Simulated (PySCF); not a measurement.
# GeTe: a composite coupled-cluster curve

Aim: bond length, wavenumber and bond energy of GeTe near the limit of CCSD(T), built from two basis sets and any small corrections listed.

Program: PySCF 2.14.0. Level of theory: CCSD(T) on RHF, scalar-relativistic core potentials. These are calculated values, not measurements.

## 1. Set-up

```yaml
molecule: GeTe
state: singlet, unpaired electrons none
smaller_basis: Ge cc-pwCVDZ-PP with ECP10, Te aug-cc-pVDZ-PP with ECP28
larger_basis: Ge cc-pwCVTZ-PP with ECP10, Te aug-cc-pVTZ-PP with ECP28
frozen_core_orbitals: 13
extrapolation: correlation as n⁻³ (n = 2, 3), Hartree–Fock as (n+1)·exp(−9√n)
corrections: core–valence correlation
distances_Å: 2.0694, 2.1635, 2.2576, 2.3516, 2.4457, 2.5633, 2.6809
masses_u: 73.9212, 129.9062
dissociation_limit: Ge + Te
```

Command:

```console
OMP_NUM_THREADS=4 python comp.py task.json out
```

## 2. Coupled cluster at each distance

Q: Predict the outcome of this session. Wanted: for each run, Re; ωe; ωexe; αe; De.

**Answer**, as computed:

```csv
level,Re (Å),ωe (cm⁻¹),ωexe (cm⁻¹),αe (cm⁻¹),De (eV)
"CCSD(T), smaller basis",2.3767,313.7,0.632,0.000169,3.989
"CCSD(T), larger basis",2.3590,320.5,0.611,0.000167,4.231
HF/CBS,2.3226,351.7,0.508,0.000142,2.079
MP2/CBS,2.3403,332.9,0.480,0.000154,4.435
CCSD/CBS,2.3363,338.8,0.534,0.000152,3.988
CCSD(T)/CBS,2.3541,323.2,0.606,0.000166,4.337
CCSD(T)/CBS+CV,2.3424,324.6,0.613,0.000168,4.432
```

Differences from the measured constants:

```csv
level,Re (mÅ),ωe (%)
"CCSD(T), smaller basis",+37,-3.2
"CCSD(T), larger basis",+19,-1.1
HF/CBS,-18,+8.6
MP2/CBS,0,+2.8
CCSD/CBS,-4,+4.6
CCSD(T)/CBS,+14,-0.2
CCSD(T)/CBS+CV,+2,+0.2
```

What this shows: The last step gives Re = 2.3424 Å, ωe = 324.6 cm⁻¹ and De = 4.432 eV; the smaller basis alone is off from it by +34.3 mÅ and -0.44 eV. Near the minimum the mean field binds by 2.07 eV and correlation adds 2.27 eV of binding. Measured (Huber and Herzberg, Constants of Diatomic Molecules, 1979): Re = 2.340165 Å, ωe = 323.9 cm⁻¹, so the last step misses by +2.2 mÅ and +0.7 cm⁻¹. T1 is 0.027, large enough to doubt a single reference. Spin–orbit coupling and excitations beyond (T) are left out.

**Sources of the measured values.**

From Huber and Herzberg, Constants of Diatomic Molecules, 1979, for the gas: bond length Re 2.34016 Å; harmonic wavenumber ωe 323.9 cm⁻¹.
